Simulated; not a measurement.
# K3Pd: which structure is lowest, part 2 of 4

2 trial structures of K3Pd are relaxed, then compared.

DFT PBE, scalar-relativistic, plane waves, PAW. The steps go on from the part before.

**4. Variant: mp_grid.shift [0.5, 0.5, 0.5], mixing.algorithm anderson, mixing.beta 0.1**

input.yaml

```yaml
crystal:
  lattice:
    - [-3.0143522507, 3.0143522507, 4.2680613454]
    - [3.0143522507, -3.0143522507, 4.2680613454]
    - [3.0143522507, 3.0143522507, -4.2680613454]
  atoms:
    - { symbol: K, position: [0.5, 0.5, 0.0] }
    - { symbol: K, position: [0.25, 0.75, 0.5] }
    - { symbol: K, position: [0.75, 0.25, 0.5] }
    - { symbol: Pd, position: [0.0, 0.0, 0.0] }
basis:
  ecutwfc: 420
kpoints:
  mp_grid: { grid: [12, 12, 12], shift: [0.5, 0.5, 0.5] }
hamiltonian:
  xc: pbe
scf:
  occupations: { method: gaussian, width: 0.1 }
  mixing: { algorithm: anderson, beta: 0.1 }
output:
  forces: true
  eigenvalues: true
  stress: true
```

Command:

```bash
dft run input.yaml --threads 1 --pin off --max-ram 2560MiB --backend cpu --events-out ev --progress --plain --runs-dir out
```

Log (excerpt; [...] marks lines left out):

```text
Warning: RAYON_NUM_THREADS=1 ignored (pool sized by the plan → 1); use --threads N
[...]
Pseudopotentials: kind: paw
Pseudopotential: K, paw, valence charge 9, recommended cutoff 420 eV (normal), K.paw
Pseudopotential: Pd, paw, valence charge 18, recommended cutoff 420 eV (normal), Pd.paw
Functional definition: PBE
[...]
Crystal: 4 atoms, lattice volume = 155.124 Å³
[...]
  atom   1  K     -0.00000000     0.00000000     0.00000000
  atom   2  K      0.00000000    -0.00000000     0.00000000
  atom   3  K      0.00000000    -0.00000000     0.00000000
  atom   4  Pd    -0.00000000     0.00000000     0.00000000
[...]
--- Stress (GPa, compression-positive) ---
        0.000137      -0.000000       0.000000
       -0.000000       0.000137       0.000000
        0.000000       0.000000      -0.002425
  P = ⅓ Tr σ = -0.0007 GPa (-0.007 kbar)
--- Band table (eV; the first three rows and the last of 159) ---
[... band rows left out ...]
[...]
```

Run time: 12 s. Hardware: 1 thread of AMD EPYC 9B45 (Zen 5), shared host; peak memory 0.77 GiB.

```
    run     ending  energy change  pressure (GPa)  gap (eV)  force (eV/Å)  cycles     time
 step 3  converged              0             0.0      0.00          0.00       -  2.5 min
variant  converged   0.0 meV/atom             0.0      0.00          0.00      13     12 s
```

Changing the k-point mesh and mixing leaves the energy as it was (0.0 meV/atom).

**5. Candidate B: Ni3Sn (D0_19) type (P6_3/mmc, No. 194)**

Symmetry: P6_3/mmc, No. 194, hexagonal system. The conventional cell has a = 7.765 Å, b = 7.765 Å, c = 6.233 Å, α = 90.00°, β = 90.00°, γ = 120.00°. Around K (site symmetry mm2) lie 4 Pd at 3.84 to 3.88 Å and 8 K at 3.84 to 3.89 Å. Around Pd (site symmetry -6m2) lie 12 K at 3.84 to 3.88 Å.

```cif
data_structure
_symmetry_space_group_name_H-M 'P 1'
_symmetry_Int_Tables_number 1
_cell_length_a 7.7654
_cell_length_b 7.7654
_cell_length_c 6.2330
_cell_angle_alpha 90.000
_cell_angle_beta 90.000
_cell_angle_gamma 120.000
_cell_volume 325.51
loop_
_atom_site_label
_atom_site_type_symbol
_atom_site_fract_x
_atom_site_fract_y
_atom_site_fract_z
_atom_site_occupancy
K1 K 0.83300 0.66600 0.25000 1
K2 K 0.16700 0.83300 0.75000 1
K3 K 0.33400 0.16700 0.25000 1
K4 K 0.16700 0.33400 0.75000 1
K5 K 0.83300 0.16700 0.25000 1
K6 K 0.66600 0.83300 0.75000 1
Pd1 Pd 0.33333 0.66667 0.25000 1
Pd2 Pd 0.66667 0.33333 0.75000 1
```

**6. Quick check of gap, pressure and forces (candidate B)**

input.yaml

```yaml
crystal:
  lattice:
    - [7.7654494702, 0.0, 0.0]
    - [-3.8827247351, 6.725076513, 0.0]
    - [0.0, 0.0, 6.232971349]
  atoms:
    - { symbol: K, position: [0.833, 0.666, 0.25] }
    - { symbol: K, position: [0.167, 0.833, 0.75] }
    - { symbol: K, position: [0.334, 0.167, 0.25] }
    - { symbol: K, position: [0.167, 0.334, 0.75] }
    - { symbol: K, position: [0.833, 0.167, 0.25] }
    - { symbol: K, position: [0.666, 0.833, 0.75] }
    - { symbol: Pd, position: [0.3333333333, 0.6666666667, 0.25] }
    - { symbol: Pd, position: [0.6666666667, 0.3333333333, 0.75] }
basis:
  ecutwfc: 420
kpoints:
  mp_grid: { grid: [3, 3, 4] }
hamiltonian:
  xc: pbe
scf:
  occupations: { method: gaussian, width: 0.1 }
  lower_state_search: "off"
output:
  forces: true
  stress: true
  eigenvalues: true
```

Command:

```bash
dft run input.yaml --threads 1 --pin off --max-ram 2560MiB --backend cpu --events-out ev --progress --plain --runs-dir out
```

Log (excerpt; [...] marks lines left out):

```text
Warning: RAYON_NUM_THREADS=1 ignored (pool sized by the plan → 1); use --threads N
[...]
[... 4 set-up lines as earlier in the session ...]
[...]
Crystal: 8 atoms, lattice volume = 325.506 Å³
[...]
  atom   5  K     -0.49354993     0.28495119     0.00000000
  atom   6  K     -0.49354993    -0.28495119     0.00000000
  atom   7  Pd    -0.00000000     0.00000000     0.00000000
  atom   8  Pd    -0.00000000    -0.00000000     0.00000000
[...]
--- Stress (GPa, compression-positive) ---
       -0.057069       0.000000       0.000000
       -0.000000      -0.057069       0.000000
        0.000000       0.000000      -0.213357
  P = ⅓ Tr σ = -0.1092 GPa (-1.092 kbar)
--- Band table (eV; the first three rows and the last of 9) ---
[...]
```

It took 2.9 s on 1 thread of AMD EPYC 9B45 (Zen 5), shared host; peak memory 0.58 GiB.

The probe gives pressure -0.1 GPa, largest force 0.57 eV/Å, gap on this mesh none (metal). Stress or forces are large, so a loose relaxation on a coarse mesh comes first.

(Part 2 of 4 ends here.)
